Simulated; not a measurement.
# LaTl: one cell under several functionals, part 2 of 2

How much do pressure and electronic structure of LaTl hang on the functional? The cell is held and solved under PBEsol, r²SCAN, PBE. Some runs scale the volume too.

Several functionals; a Materials Project cell.

## 7. r²SCAN, PAW

Contents of input.yaml:

```yaml
crystal:
  lattice:
    - [3.97237799, 0.0, 0.0]
    - [0.0, 3.97237799, 0.0]
    - [0.0, 0.0, 3.97237799]
  atoms:
    - { symbol: La, position: [0.0, 0.0, 0.0] }
    - { symbol: Tl, position: [0.5, 0.5, 0.5] }
kpoints:
  mp_grid: { grid: [9, 9, 9] }
  band_path:
    path:
      - [0.0, 0.0, 0.0]
      - [0.0, 0.5, 0.0]
      - [0.5, 0.5, 0.0]
      - [0.0, 0.0, 0.0]
      - [0.5, 0.5, 0.5]
      - [0.0, 0.5, 0.0]
      - [0.5, 0.5, 0.5]
      - [0.5, 0.5, 0.0]
    npoints: 5
scf:
  occupations: { method: fermi_dirac, width: 0.08 }
hamiltonian:
  xc: r2scan
  pseudopotentials: { kind: paw }
output:
  forces: true
  stress: true
  eigenvalues: true
  efg: { contact_densities: true }
```

The program printed (excerpt; [...] marks lines left out):

```text
La, Tl: output.efg is read without spin–orbit coupling, which moves field gradients at and beside such atoms by some per cent and up to a factor of two; PAW files take it under magnetization.noncollinear and magnetization.spin_orbit
[...]
Pseudopotentials: kind: paw
Pseudopotential: La, paw, valence charge 11, recommended cutoff 500 eV (meta_gga)
Pseudopotential: Tl, paw, valence charge 13, recommended cutoff 500 eV (meta_gga)
Functional definition: r2SCAN
[...]
Crystal: 2 atoms, lattice volume = 62.683 Å³
Basis set: ecut = 500 eV, 1575 PW (Γ), exchange–correlation on 120×120×120 points (64 copies of the dense FFT grid, shifted against one another)
Bands: 16, of which v1, the nominal top of the filled ones, is band 12 counted from 1 (11 counted from 0)
Symmetry: 48 space group operations
Space group: Pm-3m (ITA 221), of the structure as read, at distance tolerance 4.0e-5 Å
[...]
  atom   1  La    -0.00000000     0.00000000     0.00000000
  atom   2  Tl     0.00000000     0.00000000    -0.00000000
[...]
--- Stress (GPa, compression-positive) ---
        0.210059       0.000000       0.000000
       -0.000000       0.210059      -0.000000
        0.000000      -0.000000       0.210059
  P = ⅓ Tr σ = 0.2101 GPa (2.101 kbar)
--- PAW observables at the nuclei: V_zz in 10²¹ V/m², potentials from the cell's mean, atoms counted from 1 ---
  atom   1  La V_zz =    -0.000000   η = 0.0000   by run symmetry: forbidden
            electrostatic potential = -9876.330856 V   contact ρ = 2245803.406939 e/Å³
  atom   2  Tl V_zz =    +0.000000   η = 0.0000   by run symmetry: forbidden
            electrostatic potential = -17136.712616 V   contact ρ = 15276912.810186 e/Å³
--- Band table (eV; the first three rows and the last of 35) ---
  k-point 0: bands = ["-22.8137", "-5.8871", "-5.8871", "-5.8871", "-0.4482", "-0.4482", "-0.2985", "-0.2985", "-0.2985", "3.1274", "11.2697", "11.2697", "13.0137", "13.0137", "13.0137", "13.3348"]
[...]
```

Wall time 9.6 s (1 thread, shared host).

Read from it: pressure 0.21 GPa; no gap.

## 8. r²SCAN, LAPW, volume × 1.04

Contents of input.yaml:

```yaml
crystal:
  lattice:
    - [4.0246521161, 0.0, 0.0]
    - [0.0, 4.0246521161, 0.0]
    - [0.0, 0.0, 4.0246521161]
  atoms:
    - { symbol: La, position: [0.0, 0.0, 0.0] }
    - { symbol: Tl, position: [0.5, 0.5, 0.5] }
kpoints:
  mp_grid: { grid: [9, 9, 9] }
scf:
  occupations: { method: fermi_dirac, width: 0.08 }
hamiltonian:
  xc: r2scan
  pseudopotentials: { kind: all_electron, lapw: { basis_error: 0.001 } }
output:
  forces: true
  stress: true
  eigenvalues: true
```

The program printed (excerpt; [...] marks lines left out):

```text
LAPW: plane waves up to 6.195 Å⁻¹, error target 1.0e-3 eV per atom; small_component_spin mean_spin; La in spheres of 1.688 Å, 29 of its electrons in bands, Dirac shells []; Tl in spheres of 1.797 Å, 35 of its electrons in bands, Dirac shells []
[...]
Pseudopotentials: kind: all_electron
Pseudopotential: La, LAPW, valence charge 29, Koelling and Harmon's equation, gaussian nucleus
Pseudopotential: Tl, LAPW, valence charge 35, Koelling and Harmon's equation, gaussian nucleus
Functional definition: r2SCAN
[...]
Crystal: 2 atoms, lattice volume = 65.191 Å³
Basis set: ecut = 146.20406846888406 eV, 251 PW (Γ), exchange–correlation at level 3
Bands: 39, of which v1, the nominal top of the filled ones, is band 32 counted from 1 (31 counted from 0)
Symmetry: 48 space group operations
Space group: Pm-3m (ITA 221), of the structure as read, at distance tolerance 4.0e-5 Å
k-points: 35 of 729
[...]
the basis was enlarged: its passes take 715.7 KiB over the memory plan, 1 of 1 planned eigensolver slots
[...]
SCF iter  11: F=-781979.547093 eV  HF=-781979.547093 eV  |F-HF|=1.16e-10  |Δ(HF+E_count)|=   1.18e-7  Δρ=1.27e-6  dr2=9.19e-10  dr2_τ=1.37e-8  ethr=7.21e-11  ⟨swp⟩=3.0  Hψ=4620  notcnv=0
[...]
SCF converged after 11 iterations
Free energy (F): -781979.547093 eV
[...]
E sigma→0 (E₀):  -781979.531954 eV
Entropy (-TS):   -0.030277 eV (-15.138 meV/atom)
Fermi energy:    15.018534 eV
[...]
--- Forces (eV/Å), atoms counted from 1 ---
  atom   1  La     0.00000000    -0.00000000    -0.00000000
  atom   2  Tl     0.00000000    -0.00000000     0.00000000
[...]
--- Stress (GPa, compression-positive) ---
       -1.657347       0.000000       0.000000
        0.000000      -1.657347      -0.000000
        0.000000      -0.000000      -1.657347
  P = ⅓ Tr σ = -1.6573 GPa (-16.573 kbar)
--- Band table (eV; the first three rows and the last of 35) ---
[...]
```

Wall time 14 s (1 thread, shared host).

In short: pressure -1.66 GPa; no gap.

## 9. r²SCAN, PAW, volume × 1.04

Edit input.yaml of step 8 so:

```diff
@@ -14,3 +14,3 @@
   xc: r2scan
-  pseudopotentials: { kind: all_electron, lapw: { basis_error: 0.001 } }
+  pseudopotentials: { kind: paw }
 output:
@@ -19 +19,2 @@
   eigenvalues: true
+  efg: { contact_densities: true }
```

The program printed (excerpt; [...] marks lines left out):

```text
La, Tl: output.efg is read without spin–orbit coupling, which moves field gradients at and beside such atoms by some per cent and up to a factor of two; PAW files take it under magnetization.noncollinear and magnetization.spin_orbit
[...]
Pseudopotentials: kind: paw
Pseudopotential: La, paw, valence charge 11, recommended cutoff 500 eV (meta_gga)
Pseudopotential: Tl, paw, valence charge 13, recommended cutoff 500 eV (meta_gga)
Functional definition: r2SCAN
[...]
Crystal: 2 atoms, lattice volume = 65.191 Å³
Basis set: ecut = 500 eV, 1647 PW (Γ), exchange–correlation on 120×120×120 points (64 copies of the dense FFT grid, shifted against one another)
Bands: 16, of which v1, the nominal top of the filled ones, is band 12 counted from 1 (11 counted from 0)
Symmetry: 48 space group operations
Space group: Pm-3m (ITA 221), of the structure as read, at distance tolerance 4.0e-5 Å
[...]
  atom   1  La    -0.00000000     0.00000000     0.00000000
  atom   2  Tl    -0.00000000    -0.00000000    -0.00000000
[...]
--- Stress (GPa, compression-positive) ---
       -1.680089      -0.000000       0.000000
        0.000000      -1.680089      -0.000000
        0.000000       0.000000      -1.680089
  P = ⅓ Tr σ = -1.6801 GPa (-16.801 kbar)
--- PAW observables at the nuclei: V_zz in 10²¹ V/m², potentials from the cell's mean, atoms counted from 1 ---
  atom   1  La V_zz =    +0.000000   η = 0.0000   by run symmetry: forbidden
            electrostatic potential = -9875.478957 V   contact ρ = 2245802.862316 e/Å³
  atom   2  Tl V_zz =    +0.000000   η = 0.0000   by run symmetry: forbidden
            electrostatic potential = -17136.039851 V   contact ρ = 15276909.588099 e/Å³
--- Band table (eV; the first three rows and the last of 35) ---
  k-point 0: bands = ["-23.4500", "-6.5283", "-6.5283", "-6.5283", "-0.9160", "-0.9160", "-0.7869", "-0.7869", "-0.7869", "2.7335", "10.7617", "10.7617", "12.3946", "12.3946", "12.3946", "12.6933"]
[...]
```

It took 7.9 s on 1 thread, shared host.

This run gives: pressure -1.68 GPa; no gap.

## 10. PBE, LAPW

Contents of input.yaml:

```yaml
crystal:
  lattice:
    - [3.97237799, 0.0, 0.0]
    - [0.0, 3.97237799, 0.0]
    - [0.0, 0.0, 3.97237799]
  atoms:
    - { symbol: La, position: [0.0, 0.0, 0.0] }
    - { symbol: Tl, position: [0.5, 0.5, 0.5] }
kpoints:
  mp_grid: { grid: [9, 9, 9] }
  band_path:
    path:
      - [0.0, 0.0, 0.0]
      - [0.0, 0.5, 0.0]
      - [0.5, 0.5, 0.0]
      - [0.0, 0.0, 0.0]
      - [0.5, 0.5, 0.5]
      - [0.0, 0.5, 0.0]
      - [0.5, 0.5, 0.5]
      - [0.5, 0.5, 0.0]
    npoints: 5
scf:
  occupations: { method: fermi_dirac, width: 0.08 }
hamiltonian:
  xc: pbe
  pseudopotentials: { kind: all_electron, lapw: { basis_error: 0.001 } }
output:
  forces: true
  stress: true
  eigenvalues: true
```

The program printed (excerpt; [...] marks lines left out):

```text
LAPW: plane waves up to 6.286 Å⁻¹, error target 1.0e-3 eV per atom; small_component_spin mean_spin; La in spheres of 1.664 Å, 29 of its electrons in bands, Dirac shells []; Tl in spheres of 1.777 Å, 35 of its electrons in bands, Dirac shells []
[...]
Pseudopotentials: kind: all_electron
Pseudopotential: La, LAPW, valence charge 29, Koelling and Harmon's equation, gaussian nucleus
Pseudopotential: Tl, LAPW, valence charge 35, Koelling and Harmon's equation, gaussian nucleus
Functional definition: PBE
[...]
Crystal: 2 atoms, lattice volume = 62.683 Å³
Basis set: ecut = 150.52358611922634 eV, 251 PW (Γ), exchange–correlation at level 2
Bands: 39, of which v1, the nominal top of the filled ones, is band 32 counted from 1 (31 counted from 0)
Symmetry: 48 space group operations
Space group: Pm-3m (ITA 221), of the structure as read, at distance tolerance 4.0e-5 Å
k-points: 35 of 729
[...]
SCF iter   1: F=—  HF=-781885.430938 eV  |F-HF|=—  |Δ(HF+E_count)|=         —  Δρ=5.22e-3  dr2=1.93e-2  ethr=3.01e-5  ⟨swp⟩=3.1  Hψ=8916  notcnv=0
[...]
SCF iter  10: F=-781885.290044 eV  HF=-781885.290044 eV  |F-HF|=1.16e-9  |Δ(HF+E_count)|=   8.50e-9  Δρ=4.41e-6  dr2=1.54e-8  ethr=5.80e-10  ⟨swp⟩=3.0  Hψ=4432  notcnv=0
[...]
NSCF: frozen V_eff on 36 k-points
SCF converged after 10 iterations
Free energy (F): -781885.290044 eV
[...]
E sigma→0 (E₀):  -781885.272704 eV
Entropy (-TS):   -0.034679 eV (-17.339 meV/atom)
Fermi energy:    15.622016 eV
[...]
--- Forces (eV/Å), atoms counted from 1 ---
  atom   1  La    -0.00000000     0.00000000    -0.00000000
  atom   2  Tl     0.00000000     0.00000000     0.00000000
[...]
--- Stress (GPa, compression-positive) ---
        0.832374       0.000000       0.000000
        0.000000       0.832374      -0.000000
        0.000000      -0.000000       0.832374
  P = ⅓ Tr σ = 0.8324 GPa (8.324 kbar)
--- Band table (eV; the first three rows and the last of 35) ---
[...]
```

Run time: 13 s. Hardware: 1 thread, shared host.

This run gives: pressure 0.83 GPa; no gap.

## 11. PBE, PAW

Edit input.yaml of step 10 so:

```diff
@@ -25,3 +25,3 @@
   xc: pbe
-  pseudopotentials: { kind: all_electron, lapw: { basis_error: 0.001 } }
+  pseudopotentials: { kind: paw }
 output:
@@ -30 +30,2 @@
   eigenvalues: true
+  efg: { contact_densities: true }
```

The program printed (excerpt; [...] marks lines left out):

```text
La, Tl: output.efg is read without spin–orbit coupling, which moves field gradients at and beside such atoms by some per cent and up to a factor of two; PAW files take it under magnetization.noncollinear and magnetization.spin_orbit
[...]
Pseudopotentials: kind: paw
Pseudopotential: La, paw, valence charge 11, recommended cutoff 420 eV (normal)
Pseudopotential: Tl, paw, valence charge 13, recommended cutoff 420 eV (normal)
Functional definition: PBE
[...]
Crystal: 2 atoms, lattice volume = 62.683 Å³
Basis set: ecut = 420 eV, 1237 PW (Γ), exchange–correlation on 54×54×54 points (8 copies of the dense FFT grid, shifted against one another)
Bands: 16, of which v1, the nominal top of the filled ones, is band 12 counted from 1 (11 counted from 0)
Symmetry: 48 space group operations
Space group: Pm-3m (ITA 221), of the structure as read, at distance tolerance 4.0e-5 Å
k-points: 35 of 729
[...]
--- Forces (eV/Å), atoms counted from 1 ---
  atom   1  La     0.00000000    -0.00000000     0.00000000
  atom   2  Tl     0.00000000    -0.00000000     0.00000000
[...]
--- Stress (GPa, compression-positive) ---
        0.812983       0.000000       0.000000
       -0.000000       0.812983      -0.000000
        0.000000       0.000000       0.812983
  P = ⅓ Tr σ = 0.8130 GPa (8.130 kbar)
--- PAW observables at the nuclei: V_zz in 10²¹ V/m², potentials from the cell's mean, atoms counted from 1 ---
  atom   1  La V_zz =    +0.000000   η = 0.0000   by run symmetry: forbidden
            electrostatic potential = -9877.325788 V   contact ρ = 2247080.567177 e/Å³
  atom   2  Tl V_zz =    +0.000000   η = 0.0000   by run symmetry: forbidden
            electrostatic potential = -17135.840421 V   contact ρ = 15283510.966001 e/Å³
--- Band table (eV; the first three rows and the last of 35) ---
  k-point 0: bands = ["-21.6101", "-5.1083", "-5.1083", "-5.1083", "0.0305", "0.0305", "0.1622", "0.1622", "0.1622", "3.5347", "11.1608", "11.1608", "12.7481", "12.7481", "12.7481", "12.9948"]
[...]
```

It took 5.2 s on 1 thread, shared host.

This run gives: pressure 0.81 GPa; no gap.

## 12. Functionals side by side

```
                        run  pressure (GPa)  SCF cycles, all passes
               PBEsol, LAPW           -1.95                      10
                PBEsol, PAW           -1.97                       6
PBEsol, LAPW, volume × 1.04           -3.56                      10
 PBEsol, PAW, volume × 1.04           -3.57                       6
               r²SCAN, LAPW            0.24                      10
                r²SCAN, PAW            0.21                       7
r²SCAN, LAPW, volume × 1.04           -1.66                      11
 r²SCAN, PAW, volume × 1.04           -1.68                       7
                  PBE, LAPW            0.83                      10
                   PBE, PAW            0.81                       6
```

## 13. Outcome

What follows sums up all 2 parts.

| quantity | value |
| --- | --- |
| pressure, PBEsol (LAPW) | -1.95 GPa |
| pressure, r²SCAN (LAPW) | 0.24 GPa |
| pressure, PBE (LAPW) | 0.83 GPa |
| pressure, PBEsol, LAPW, volume × 1.04 | -3.56 GPa |
| pressure, r²SCAN, LAPW, volume × 1.04 | -1.66 GPa |

What this shows: LAPW pressures run PBEsol (-2.0 GPa) < r²SCAN (0.2 GPa) < PBE (0.8 GPa); a lower pressure means a smaller equilibrium volume. A straight line through the two r²SCAN volumes puts zero pressure near 31.50 Å³/atom. Over the pairs set side by side here (PBEsol, PBEsol, r²SCAN, r²SCAN, PBE), PAW stays within 0.03 GPa of LAPW. Spin-orbit coupling is left out, though the cell holds Tl; in elements this heavy it can shift bands and gaps by tenths of an eV.
